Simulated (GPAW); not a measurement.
Crystal: InAs.

```
In As
1.0
     4.31140    0.00000    0.00000
    -2.15570    3.73378    0.00000
     0.00000    0.00000    7.08879
In As
2 2
Direct
  0.33333 0.66667 0.00059
  0.66667 0.33333 0.50059
  0.33333 0.66667 0.37491
  0.66667 0.33333 0.87491
```

Measurements of this composition are mostly on another form, of space group No. 216.

* Program: GPAW 26.7.0
* Task: relaxation of cell and atoms
* Functional: BP86
* Dispersion: D3(BJ)
* Potentials or basis: PAW data sets generated in the run's folder for this functional
* Cutoff: 600 eV
* Basis: pw
* k mesh: 5 × 5 × 3
* Occupations: fermi-dirac, width 0.05 eV
* Spin: no spin polarisation

At the start: pressure -2.6 GPa; volume 28.53 Å³/atom.

Task: Where does the relaxation end?

Result: Over 6 steps the energy falls by 10.9 meV/atom and the volume is 27.22 Å³/atom (-4.6 %); space group P6_3mc (No. 186, to 0.05 Å).

Step by step:
```
step  energy change (eV)  largest force (eV/Å)  pressure (GPa)  volume (Å³)
   1              0.0000                0.0367           -2.59       114.11
   2             -0.0085                0.0307           -2.35       113.55
   3             -0.0432                0.0286            0.17       108.56
   4             -0.0435                0.0155           -0.02       108.89
   5             -0.0435                0.0081           -0.02       108.90
   6             -0.0436                0.0121            0.00       108.86
```

Final structure:
```cif
data_structure
_symmetry_space_group_name_H-M 'P 1'
_symmetry_Int_Tables_number 1
_cell_length_a 4.2421
_cell_length_b 4.2421
_cell_length_c 6.9851
_cell_angle_alpha 90.000
_cell_angle_beta 90.000
_cell_angle_gamma 120.000
_cell_volume 108.86
loop_
_atom_site_label
_atom_site_type_symbol
_atom_site_fract_x
_atom_site_fract_y
_atom_site_fract_z
_atom_site_occupancy
In1 In 0.33333 0.66667 0.00106 1
In2 In 0.66667 0.33333 0.50106 1
As1 As 0.33333 0.66667 0.37444 1
As2 As 0.66667 0.33333 0.87444 1
```

Cost: the BP86+D3(BJ) cell relaxation behind this (4 atoms in its input) took 49 s of wall time on one thread of AMD EPYC 9B45 (Zen 5). The host was shared with other jobs, which can slow a run.
